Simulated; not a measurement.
# Rb3Ag: candidate structures, part 2 of 2

Aim: relax 2 candidate structures of Rb3Ag by the same steps and rank them by energy.

DFT PBE, scalar-relativistic, plane waves, PAW.

## (6) Relaxing cell and atoms (candidate B)

Input file input.yaml:

```yaml
crystal:
  lattice:
    - [0.0, 4.9579441076, 4.9579441076]
    - [4.9579441076, 0.0, 4.9579441076]
    - [4.9579441076, 4.9579441076, 0.0]
  atoms:
    - { symbol: Rb, position: [0.5, 0.5, 0.5] }
    - { symbol: Rb, position: [0.25, 0.25, 0.25] }
    - { symbol: Rb, position: [0.75, 0.75, 0.75] }
    - { symbol: Ag, position: [0.0, 0.0, 0.0] }
basis:
  ecutwfc: 420
kpoints:
  mp_grid: { grid: [8, 8, 8] }
hamiltonian:
  xc: pbe
scf:
  occupations: { method: gaussian, width: 0.1 }
output:
  forces: true
  stress: true
  eigenvalues: true
relax:
  adjacent_minimum: "off"
  f_tol: 0.01
  max_steps: 80
  cell: { stress_tol: 0.05 }
```

Command:

```bash
dft run input.yaml --threads 1 --pin off --max-ram 2560MiB --backend cpu --events-out ev --progress --plain --runs-dir out
```

Log:

```text
Warning: RAYON_NUM_THREADS=1 ignored (pool sized by the plan → 1); use --threads N
Engine: dft, x86_64-unknown-linux-gnu
Pseudopotentials: kind: paw
Pseudopotential: Rb, paw, valence charge 9, recommended cutoff 420 eV (normal), Rb.paw
Pseudopotential: Ag, paw, valence charge 19, recommended cutoff 420 eV (normal), Ag.paw
Functional definition: PBE
  parameter kappa = 0.804
  parameter beta = 0.06672455060314922
  exchange = pbe_x(kappa = kappa, mu = beta*pi^2/3)
  correlation = pbe_c(beta = beta)
Crystal: 4 atoms, lattice volume = 243.745 Å³
Basis set: ecut = 420 eV, 4693 PW (Γ), exchange–correlation on 96×96×96 points (8 copies of the dense FFT grid, shifted against one another)
Bands: 28, of which v1, the nominal top of the filled ones, is band 23 counted from 1 (22 counted from 0)
Symmetry: 48 space group operations
Space group: Fm-3m (ITA 225), of the structure as read, at distance tolerance 6.2e-5 Å
k-points: 29 of 512
Non-local potential: Rb, projectors of the file, l = 0: 3, l = 1: 2, l = 2: 2
Non-local potential: Ag, projectors of the file, l = 0: 3, l = 1: 2, l = 2: 2, l = 3: 1
PAW form: soft (Blöchl's): semilocal exchange-correlation on the pseudo side does not see the compensation charge
PAW one-centre angular grid: Rb, 110 points (default); XC on 64 Gauss nodes
PAW one-centre angular grid: Ag, 590 points (default); XC on 64 Gauss nodes
Initial density: superposition of atomic densities (neutral atoms: chi_scale 0, normalization atom), corrected by the library's trained network
Initial wavefunctions: pseudopotential atomic-orbital guess
Functional: x = pbe(κ = 0.804, μ = 0.2195149727645171), c = pbe(β = 0.06672455060314922)
SCF iter   1: F=—  HF=-17392.024827 eV  |F-HF|=—  |Δ(HF+E_count)|=         —  Δρ=9.10e-4  dr2=8.89e-3  ethr=1.77e-3  ⟨swp⟩=6.2  Hψ=3425  notcnv=0
preconditioner: auto → Kerker (q_TF=auto, 2.066 Å⁻¹)  [metal: Δε(μ)=0.034 eV  Ē_g=10.031 eV  σ=0.100 eV  W_gap=0.19  n_scr=26 (ndim 8)  ℏωp=13.5 eV  f_vac=0.000  D(μ)=2.37/eV (n_scr^D=14)]
SCF iter   2: F=—  HF=-17392.026534 eV  |F-HF|=—  |Δ(HF+E_count)|=   1.71e-3  Δρ=6.63e-4  dr2=5.62e-3  ethr=1.93e-5  ⟨swp⟩=2.7  Hψ=1443  notcnv=0
SCF iter   3: F=—  HF=-17392.026287 eV  |F-HF|=—  |Δ(HF+E_count)|=   2.47e-4  Δρ=3.07e-4  dr2=9.79e-4  ethr=1.22e-5  ⟨swp⟩=2.0  Hψ=854  notcnv=0
SCF iter   4: F=—  HF=-17392.026100 eV  |F-HF|=—  |Δ(HF+E_count)|=   1.88e-4  Δρ=2.25e-4  dr2=1.35e-4  ethr=2.13e-6  ⟨swp⟩=2.0  Hψ=1000  notcnv=0
SCF iter   5: F=—  HF=-17392.026071 eV  |F-HF|=—  |Δ(HF+E_count)|=   2.81e-5  Δρ=4.54e-5  dr2=1.53e-5  ethr=2.92e-7  ⟨swp⟩=2.1  Hψ=1455  notcnv=0
SCF iter   6: F=—  HF=-17392.025951 eV  |F-HF|=—  |Δ(HF+E_count)|=   1.20e-4  Δρ=2.33e-5  dr2=3.73e-6  ethr=3.34e-8  ⟨swp⟩=2.2  Hψ=1235  notcnv=0
SCF iter   7: F=—  HF=-17392.025950 eV  |F-HF|=—  |Δ(HF+E_count)|=   1.04e-6  Δρ=8.54e-6  dr2=5.86e-7  ethr=8.11e-9  ⟨swp⟩=2.4  Hψ=1254  notcnv=0
SCF iter   8: F=-17392.025950 eV  HF=-17392.025950 eV  |F-HF|=5.95e-9  |Δ(HF+E_count)|=   2.53e-8  Δρ=3.57e-6  dr2=4.55e-8  ethr=2.17e-10  ⟨swp⟩=6.4  Hψ=4163  notcnv=0
SCF 1 converged in 8 iterations: F = -17392.025950 eV  dr2 = 4.55e-8
relax step   1: F+E_penalty+E_count = -17392.02595010 eV  Δ(F+E_penalty+E_count) = +0.000e0 eV  max|allowed force component| = 1.041e-17 eV/Å  Δτ_max = 0.0000 Å  P = -0.364 GPa  Ω = 243.745 Å³  (8 SCF iters, dr2 threshold 1.00e-7 eV, accepted)
Crystal: 4 atoms, lattice volume = 240.832 Å³
Initial density: handed on by an earlier stage of this run
Initial wavefunctions: those handed on with the density
iter 1 solved again at ethr=2.66e-6 eV; its pass at ethr=3.10e-3 eV (dr2=1.22e-3 eV) is discarded
SCF iter   1: F=—  HF=-17392.032955 eV  |F-HF|=—  |Δ(HF+E_count)|=         —  Δρ=6.02e-4  dr2=1.88e-3  ethr=2.66e-6  ⟨swp⟩=2.0  Hψ=4057  notcnv=0
eigensolver tolerance schedule calibrated: the retry pair's looser diagonalisation under-reported the residual by θ = 0.35 (0.11/decade); ethr = c·dr2/N_el runs at the constant in force after the calibration composes with the one it found (an armed cap, an earlier calibration), c = 7.7e-2
preconditioner: auto → Kerker (q_TF=auto, 2.070 Å⁻¹)  [metal: Δε(μ)=0.033 eV  Ē_g=10.021 eV  σ=0.100 eV  W_gap=0.18  n_scr=26 (ndim 8)  ℏωp=13.5 eV  f_vac=0.000  D(μ)=2.38/eV (n_scr^D=14)]
SCF iter   2: F=—  HF=-17392.032540 eV  |F-HF|=—  |Δ(HF+E_count)|=   4.15e-4  Δρ=2.40e-4  dr2=2.37e-4  ethr=2.66e-6  ⟨swp⟩=2.0  Hψ=996  notcnv=0
SCF iter   3: F=—  HF=-17392.032354 eV  |F-HF|=—  |Δ(HF+E_count)|=   1.86e-4  Δρ=1.07e-4  dr2=8.45e-5  ethr=3.97e-7  ⟨swp⟩=2.0  Hψ=988  notcnv=0
SCF iter   4: F=—  HF=-17392.032327 eV  |F-HF|=—  |Δ(HF+E_count)|=   2.72e-5  Δρ=3.03e-5  dr2=4.19e-6  ethr=1.42e-7  ⟨swp⟩=2.0  Hψ=1017  notcnv=0
SCF iter   5: F=—  HF=-17392.032326 eV  |F-HF|=—  |Δ(HF+E_count)|=   1.06e-6  Δρ=1.51e-5  dr2=6.63e-7  ethr=7.02e-9  ⟨swp⟩=2.0  Hψ=1465  notcnv=0
SCF iter   6: F=-17392.032326 eV  HF=-17392.032326 eV  |F-HF|=6.11e-9  |Δ(HF+E_count)|=   1.01e-7  Δρ=3.91e-6  dr2=4.62e-8  ethr=5.56e-10  ⟨swp⟩=6.8  Hψ=3332  notcnv=0
SCF 2 converged in 6 iterations: F = -17392.032326 eV  dr2 = 4.62e-8
relax step   2: F+E_penalty+E_count = -17392.03232588 eV  Δ(F+E_penalty+E_count) = -6.376e-3 eV  max|allowed force component| = 8.789e-17 eV/Å  Δτ_max = 0.0000 Å  P = -0.326 GPa  Ω = 240.832 Å³  energy of the carried Pulay correction = +9.844e-5 eV  (6 SCF iters, dr2 threshold 3.32e-7 eV, accepted)
Crystal: 4 atoms, lattice volume = 218.750 Å³
Basis set: ecut = 420 eV, 4279 PW (Γ), exchange–correlation on 96×96×96 points (8 copies of the dense FFT grid, shifted against one another)
iter 1 solved again at ethr=2.46e-4 eV; its pass at ethr=3.10e-3 eV (dr2=1.13e-1 eV) is discarded
SCF iter   1: F=—  HF=-17392.084465 eV  |F-HF|=—  |Δ(HF+E_count)|=         —  Δρ=5.17e-3  dr2=1.19e-1  ethr=2.46e-4  ⟨swp⟩=1.0  Hψ=4178  notcnv=0
preconditioner: auto → Kerker (q_TF=auto, 2.104 Å⁻¹)  [metal: Δε(μ)=0.042 eV  Ē_g=9.985 eV  σ=0.100 eV  W_gap=0.23  n_scr=26 (ndim 8)  ℏωp=14.2 eV  f_vac=0.000  D(μ)=2.27/eV (n_scr^D=14)]
SCF iter   2: F=—  HF=-17392.057751 eV  |F-HF|=—  |Δ(HF+E_count)|=   2.67e-2  Δρ=1.95e-3  dr2=1.29e-2  ethr=2.46e-4  ⟨swp⟩=2.0  Hψ=989  notcnv=0
SCF iter   3: F=—  HF=-17392.054696 eV  |F-HF|=—  |Δ(HF+E_count)|=   3.06e-3  Δρ=9.40e-4  dr2=4.74e-3  ethr=2.81e-5  ⟨swp⟩=1.6  Hψ=1064  notcnv=0
SCF iter   4: F=—  HF=-17392.053230 eV  |F-HF|=—  |Δ(HF+E_count)|=   1.47e-3  Δρ=1.93e-4  dr2=1.58e-4  ethr=1.03e-5  ⟨swp⟩=2.0  Hψ=995  notcnv=0  defer=5
SCF iter   5: F=—  HF=-17392.053069 eV  |F-HF|=—  |Δ(HF+E_count)|=   1.61e-4  Δρ=6.27e-5  dr2=2.06e-5  ethr=3.44e-7  ⟨swp⟩=3.0  Hψ=1466  notcnv=0  defer=6
SCF iter   6: F=—  HF=-17392.053066 eV  |F-HF|=—  |Δ(HF+E_count)|=   3.24e-6  Δρ=1.69e-5  dr2=1.08e-6  ethr=4.48e-8  ⟨swp⟩=2.0  Hψ=981  notcnv=0  defer=6
SCF iter   7: F=-17392.053067 eV  HF=-17392.053067 eV  |F-HF|=1.33e-8  |Δ(HF+E_count)|=   7.55e-7  Δρ=6.94e-6  dr2=1.63e-7  ethr=5.77e-10  ⟨swp⟩=9.0  Hψ=3953  notcnv=0
SCF 3 converged in 7 iterations: F = -17392.053067 eV  dr2 = 1.63e-7
relax step   3: F+E_penalty+E_count = -17392.05306656 eV  Δ(F+E_penalty+E_count) = -2.074e-2 eV  max|allowed force component| = 5.435e-17 eV/Å  Δτ_max = 0.0000 Å  P = +0.070 GPa  Ω = 218.750 Å³  energy of the carried Pulay correction = +9.151e-4 eV  (7 SCF iters, dr2 threshold 2.66e-7 eV, accepted)
Crystal: 4 atoms, lattice volume = 222.372 Å³
Basis set: ecut = 420 eV, 4285 PW (Γ), exchange–correlation on 96×96×96 points (8 copies of the dense FFT grid, shifted against one another)
iter 1 solved again at ethr=7.53e-6 eV; its pass at ethr=3.10e-3 eV (dr2=3.46e-3 eV) is discarded
SCF iter   1: F=—  HF=-17392.054708 eV  |F-HF|=—  |Δ(HF+E_count)|=         —  Δρ=8.82e-4  dr2=3.59e-3  ethr=7.53e-6  ⟨swp⟩=1.9  Hψ=4027  notcnv=0
preconditioner: auto → Kerker (q_TF=auto, 2.098 Å⁻¹)  [metal: Δε(μ)=0.041 eV  Ē_g=10.113 eV  σ=0.100 eV  W_gap=0.22  n_scr=26 (ndim 8)  ℏωp=14.1 eV  f_vac=0.000  D(μ)=2.29/eV (n_scr^D=14)]
SCF iter   2: F=—  HF=-17392.053893 eV  |F-HF|=—  |Δ(HF+E_count)|=   8.15e-4  Δρ=3.42e-4  dr2=4.44e-4  ethr=7.53e-6  ⟨swp⟩=2.0  Hψ=988  notcnv=0
SCF iter   3: F=—  HF=-17392.053788 eV  |F-HF|=—  |Δ(HF+E_count)|=   1.05e-4  Δρ=1.60e-4  dr2=1.48e-4  ethr=9.64e-7  ⟨swp⟩=1.9  Hψ=867  notcnv=0
SCF iter   4: F=—  HF=-17392.053744 eV  |F-HF|=—  |Δ(HF+E_count)|=   4.40e-5  Δρ=3.89e-5  dr2=5.82e-6  ethr=3.23e-7  ⟨swp⟩=2.0  Hψ=1012  notcnv=0
SCF iter   5: F=—  HF=-17392.053604 eV  |F-HF|=—  |Δ(HF+E_count)|=   1.40e-4  Δρ=1.65e-5  dr2=9.04e-7  ethr=1.27e-8  ⟨swp⟩=2.0  Hψ=1017  notcnv=0
SCF iter   6: F=—  HF=-17392.053604 eV  |F-HF|=—  |Δ(HF+E_count)|=   1.21e-7  Δρ=4.64e-6  dr2=6.93e-8  ethr=1.96e-9  ⟨swp⟩=2.0  Hψ=1015  notcnv=0
SCF iter   7: F=-17392.053604 eV  HF=-17392.053604 eV  |F-HF|=2.52e-9  |Δ(HF+E_count)|=   1.52e-8  Δρ=7.66e-7  dr2=1.99e-9  ethr=2.70e-11  ⟨swp⟩=6.1  Hψ=3497  notcnv=0
SCF 4 converged in 7 iterations: F = -17392.053604 eV  dr2 = 1.99e-9
relax step   4: F+E_penalty+E_count = -17392.05360413 eV  Δ(F+E_penalty+E_count) = -5.376e-4 eV  max|allowed force component| = 8.327e-17 eV/Å  Δτ_max = 0.0000 Å  P = -0.009 GPa  Ω = 222.372 Å³  energy of the carried Pulay correction = +7.719e-4 eV  (7 SCF iters, dr2 threshold 1.24e-8 eV, accepted)
Initial wavefunctions: pseudopotential atomic-orbital guess (no wavefunctions were taken with the density)
iter 1 solved again at ethr=1.36e-8 eV; its pass at ethr=3.10e-3 eV (dr2=6.28e-6 eV) is discarded
SCF iter   1: F=—  HF=-17392.052869 eV  |F-HF|=—  |Δ(HF+E_count)|=         —  Δρ=8.12e-5  dr2=2.38e-6  ethr=1.36e-8  ⟨swp⟩=4.9  Hψ=6658  notcnv=0
preconditioner: auto → Kerker (q_TF=auto, 2.098 Å⁻¹)  [metal: Δε(μ)=0.041 eV  Ē_g=10.092 eV  σ=0.100 eV  W_gap=0.22  n_scr=26 (ndim 8)  ℏωp=14.1 eV  f_vac=0.000  D(μ)=2.30/eV (n_scr^D=14)]
SCF iter   2: F=—  HF=-17392.052750 eV  |F-HF|=—  |Δ(HF+E_count)|=   1.19e-4  Δρ=3.92e-5  dr2=7.78e-7  ethr=5.17e-9  ⟨swp⟩=2.0  Hψ=1455  notcnv=0
SCF iter   3: F=—  HF=-17392.052751 eV  |F-HF|=—  |Δ(HF+E_count)|=   9.96e-7  Δρ=1.51e-5  dr2=8.35e-8  ethr=1.69e-9  ⟨swp⟩=2.0  Hψ=1000  notcnv=0
SCF iter   4: F=—  HF=-17392.052751 eV  |F-HF|=—  |Δ(HF+E_count)|=   1.88e-7  Δρ=8.65e-7  dr2=1.23e-9  ethr=1.82e-10  ⟨swp⟩=2.0  Hψ=1463  notcnv=0
SCF iter   5: F=—  HF=-17392.052751 eV  |F-HF|=—  |Δ(HF+E_count)|=  7.89e-10  Δρ=9.45e-8  dr2=4.12e-11  ethr=2.67e-12  ⟨swp⟩=2.2  Hψ=1458  notcnv=0
SCF iter   6: F=-17392.052751 eV  HF=-17392.052751 eV  |F-HF|=7.28e-12  |Δ(HF+E_count)|=  1.09e-11  Δρ=3.92e-8  dr2=1.18e-11  ethr=1.00e-12  ⟨swp⟩=5.6  Hψ=2705  notcnv=0
SCF 5 converged in 6 iterations: F = -17392.052751 eV  dr2 = 1.18e-11
relax step   5: F+E_penalty+E_count = -17392.05275097 eV  Δ(F+E_penalty+E_count) = +8.532e-4 eV  max|allowed force component| = 1.041e-16 eV/Å  Δτ_max = 0.0000 Å  P = -0.009 GPa  Ω = 222.372 Å³  stress off target by 8.72e-3 GPa  SCF on the basis re-selected at this cell (its energy is not comparable with the rows above)  (6 SCF iters)
basis re-selected at this cell: Δ(F+E_penalty+E_count) = +8.532e-4 eV, ΔP = +0.000 GPa vs the last step (what re-selecting the basis moved, of the pressure what is left beyond the Pulay correction that the steps carried, after the strain that the cell walked since its last selection, with what the two solves' SCF thresholds leave and, on support functions, any second-order correction that the steps lacked; it is no measure of the basis error at this ecutwfc). This SCF's stress stands 8.72e-3 GPa from its target on what of the cell is left free (relax.cell.stress_tol is 5.00e-2 GPa) and its largest allowed force component is 1.04e-16 eV/Å (relax.f_tol is 1.00e-2 eV/Å): within both
SCF converged after 6 iterations
Free energy (F): -17392.052751 eV
Harris-Foulkes:  -17392.052751 eV  (|F-HF|=7.28e-12)
Internal energy: -17392.041272 eV  (E = F + TS)
E sigma→0 (E₀):  -17392.047011 eV
Entropy (-TS):   -0.011479 eV (-2.870 meV/atom)
Fermi energy:    4.230351 eV
--- Per-component energies (eV) ---
  E_band       = -766.989062
  E_kinetic    = 1101.700709
  E_local      = -6046.241065  (includes V_loc(G=0)·N_el)
  E_nonlocal   = 601.567693
  E_hartree    = 2370.870071
  E_xc         = -572.927056
  E_vxc        = -640.502842  (∫ρ·V_xc dr)
  E_paw        = -11757.486749  (= ΣΔE_a)
  E_vpaw       = -525.254057  (= ΣTr[D̂ρ^β])
  E_aug_tail   = 0.000309  (compensation charges beyond the density's cutoff)
  E_ewald      = -3089.525184
  E_smearing   = -0.011479  (= −TS)
  E_closure    = 0.000000  (closes the sum)
  Σ components = -17392.052751   (vs F -17392.052751, Δ=0.00e0)
--- Forces (eV/Å), atoms counted from 1 ---
  atom   1  Rb     0.00000000     0.00000000     0.00000000
  atom   2  Rb     0.00000000     0.00000000    -0.00000000
  atom   3  Rb    -0.00000000    -0.00000000     0.00000000
  atom   4  Ag     0.00000000     0.00000000     0.00000000
  max |Σ_I F_I| component: 2.31e-17 eV/Å
--- Stress (GPa, compression-positive) ---
       -0.008722       0.000000       0.000000
        0.000000      -0.008722       0.000000
        0.000000       0.000000      -0.008722
  P = ⅓ Tr σ = -0.0087 GPa (-0.087 kbar)
--- Band table (eV; the first three rows and the last of 29) ---
  k-point 0: bands = ["-87.1726", "-50.6595", "-50.6595", "-50.6595", "-24.9412", "-24.4885", "-24.4819", "-9.0659", "-9.0659", "-9.0659", "-8.6251", "-8.6251", "-8.6251", "-8.5346", "-8.5346", "-8.5346", "0.4653", "0.4653", "0.4674", "0.4674", "0.4674", "1.2995", "5.4132", "5.4132", "5.4132", "5.7869", "5.9306", "5.9306"]
  k-point 1: bands = ["-87.1726", "-50.6595", "-50.6595", "-50.6595", "-24.9411", "-24.4883", "-24.4822", "-9.0678", "-9.0678", "-9.0669", "-8.6211", "-8.6211", "-8.6168", "-8.5432", "-8.5367", "-8.5367", "0.4657", "0.4664", "0.4664", "0.4676", "0.4676", "1.3913", "4.8370", "5.3622", "5.3622", "6.0337", "6.0337", "6.2911"]
  k-point 2: bands = ["-87.1726", "-50.6595", "-50.6595", "-50.6595", "-24.9408", "-24.4878", "-24.4830", "-9.0722", "-9.0722", "-9.0686", "-8.6107", "-8.6107", "-8.5976", "-8.5640", "-8.5426", "-8.5426", "0.4611", "0.4674", "0.4674", "0.4697", "0.4697", "1.6512", "4.1750", "5.2835", "5.2835", "6.0882", "6.2411", "6.2411"]
  k-point 28: bands = ["-87.1726", "-50.6595", "-50.6595", "-50.6595", "-24.9401", "-24.4858", "-24.4858", "-9.0955", "-9.0706", "-9.0706", "-8.6401", "-8.5859", "-8.5660", "-8.5660", "-8.5464", "-8.5460", "0.4583", "0.4583", "0.4642", "0.4709", "0.4755", "2.4800", "4.1088", "4.1088", "4.3439", "5.8559", "6.4763", "6.4763"]
--- Relaxed structure (4 steps of the walk, 4 accepted, 1 SCFs on fresh bases) ---
  F+E_penalty+E_count = -17392.05275097 eV   max|allowed force component| = 1.041e-16 eV/Å   (the final SCF, on the basis selected at the relaxed cell)
  cell:  # Å, volume = 222.3725 Å³
    - [1.8470723619246515e-34, 4.808581915283891, 4.808581915283891]
    - [4.80858191528389, -2.4330401457076445e-33, 4.808581915283891]
    - [4.80858191528389, 4.808581915283891, 8.088903102221747e-34]
  atoms:
    - { symbol: Rb, position: [0.5, 0.5, 0.5] }
    - { symbol: Rb, position: [0.25, 0.25, 0.25] }
    - { symbol: Rb, position: [0.75, 0.75, 0.75] }
    - { symbol: Ag, position: [1.553105238913623e-33, -2.176856095628363e-33, 4.3771812471694416e-34] }
```

It took 24 s on 1 thread of Intel Xeon 6975P-C (Granite Rapids), shared host; peak memory 0.56 GiB.

Step by step:

| step | energy from step 1 (eV/cell) | largest force component (eV/Å) | pressure (GPa) | volume (Å³) |
| --- | --- | --- | --- | --- |
| 1 | 0.0000 | 0.0000 | -0.36 | 243.74 |
| 2 | -0.0064 | 0.0000 | -0.33 | 240.83 |
| 3 | -0.0271 | 0.0000 | 0.07 | 218.75 |
| 4 | -0.0277 | 0.0000 | -0.01 | 222.37 |
| 5 | -0.0268 | 0.0000 | -0.01 | 222.37 |

Step 1 is the start. Step 5 repeats the geometry before it on a plane-wave basis chosen anew for that cell, so its energy need not be comparable with the rows above.

Lengths and angles in the start's conventional setting:

|  | before | after | change |
| --- | --- | --- | --- |
| a (Å) | 9.916 | 9.617 | -3.0 % |
| b (Å) | 9.916 | 9.617 | -3.0 % |
| c (Å) | 9.916 | 9.617 | -3.0 % |
| volume (Å³/atom) | 60.94 | 55.59 | -8.8 % |
| shortest distance (Å) | 4.294 | 4.164 | -3.0 % |
| space group (0.01 Å) | Fm-3m | Fm-3m | same |

Forces and stress were held to the start's 48 operations: a distortion of lower symmetry was not tested.

## (7) Second relaxation (candidate B)

Changes to input.yaml since step 6:

```diff
@@ -2,5 +2,5 @@
   lattice:
-    - [0.0, 4.9579441076, 4.9579441076]
-    - [4.9579441076, 0.0, 4.9579441076]
-    - [4.9579441076, 4.9579441076, 0.0]
+    - [0.0, 4.8085819153, 4.8085819153]
+    - [4.8085819153, 0.0, 4.8085819153]
+    - [4.8085819153, 4.8085819153, 0.0]
   atoms:
```

Command:

```bash
dft run input.yaml --threads 1 --pin off --max-ram 2560MiB --backend cpu --events-out ev --progress --plain --runs-dir out
```

Log, shortened:

```text
Warning: RAYON_NUM_THREADS=1 ignored (pool sized by the plan → 1); use --threads N
[...]
[... 4 set-up lines as earlier in the session ...]
[...]
Crystal: 4 atoms, lattice volume = 222.372 Å³
Basis set: ecut = 420 eV, 4285 PW (Γ), exchange–correlation on 96×96×96 points (8 copies of the dense FFT grid, shifted against one another)
Bands: 28, of which v1, the nominal top of the filled ones, is band 23 counted from 1 (22 counted from 0)
[... 1 set-up line as earlier in the session ...]
Space group: Fm-3m (ITA 225), of the structure as read, at distance tolerance 6.1e-5 Å
k-points: 29 of 512
[...]
SCF iter   1: F=—  HF=-17392.054142 eV  |F-HF|=—  |Δ(HF+E_count)|=         —  Δρ=1.14e-3  dr2=1.30e-2  ethr=1.77e-3  ⟨swp⟩=6.1  Hψ=3437  notcnv=0
[...]
  atom   2  Rb     0.00000000    -0.00000000     0.00000000
  atom   3  Rb    -0.00000000     0.00000000     0.00000000
  atom   4  Ag    -0.00000000     0.00000000    -0.00000000
[...]
--- Stress (GPa, compression-positive) ---
       -0.008722      -0.000000       0.000000
        0.000000      -0.008722      -0.000000
        0.000000      -0.000000      -0.008722
  P = ⅓ Tr σ = -0.0087 GPa (-0.087 kbar)
--- Band table (eV; the first three rows and the last of 29) ---
[... band rows left out ...]
[...]
--- Relaxed structure (1 steps of the walk, 1 accepted, 1 SCFs on fresh bases) ---
  F+E_penalty+E_count = -17392.05275097 eV   max|allowed force component| = 2.082e-17 eV/Å   (the final SCF, on the basis selected at the relaxed cell)
  cell:  # Å, volume = 222.3725 Å³
    - [0.0, 4.8085819153, 4.8085819153]
    - [4.8085819153, 0.0, 4.8085819153]
    - [4.8085819153, 4.8085819153, 0.0]
  atoms:
    - { symbol: Rb, position: [0.5, 0.5, 0.5] }
    - { symbol: Rb, position: [0.25, 0.25, 0.25] }
    - { symbol: Rb, position: [0.75, 0.75, 0.75] }
    - { symbol: Ag, position: [0.0, 0.0, 0.0] }
```

Run time: 9.6 s. Hardware: 1 thread of Intel Xeon 6975P-C (Granite Rapids), shared host; peak memory 0.54 GiB.

Relaxation path:

```
step  E - E(step 1) (eV/cell)  largest force component (eV/Å)  pressure (GPa)  volume (Å³)
   1                   0.0000                          0.0000           -0.01       222.37
   2                   0.0000                          0.0000           -0.01       222.37
```

Step 1 is the start. Step 2 repeats the geometry before it on a plane-wave basis chosen anew for that cell, so its energy need not be comparable with the rows above.

Lengths and angles in the start's conventional setting:

|  | before | after | change |
| --- | --- | --- | --- |
| a (Å) | 9.617 | 9.617 | 0.0 % |
| b (Å) | 9.617 | 9.617 | 0.0 % |
| c (Å) | 9.617 | 9.617 | 0.0 % |
| volume (Å³/atom) | 55.59 | 55.59 | 0.0 % |
| shortest distance (Å) | 4.164 | 4.164 | 0.0 % |
| space group (0.01 Å) | Fm-3m | Fm-3m | same |

The run keeps the 48 symmetry operations of the start, so it could not have lowered the symmetry.

## (8) What came out

The summary covers parts 1 to 2.

Formation energies count from the elements, computed with the same settings in runs not shown here.

| candidate | start | space group at the end | atoms | volume (Å³/atom) | energy above the lowest (meV/atom) | gap on the mesh (eV) | formation energy (eV/atom) |
| --- | --- | --- | --- | --- | --- | --- | --- |
| A | structure listed in a database for this formula (Pm-3m, No. 221) | Pm-3m | 4 | 57.76 | 0.0 | 0.00 | +0.124 |
| B | anti-BiF3 (D0_3) type (Fm-3m, No. 225) | Fm-3m | 4 | 55.59 | 14.1 | 0.00 | +0.138 |

**Reading.** The lowest is A, in Pm-3m; B follows 14 meV/atom higher. The ranking holds among these candidates alone. The lowest formation energy here, +0.12 eV/atom, is positive, so the elements lie lower than the structures tried; another structure of the compound can lie lower.
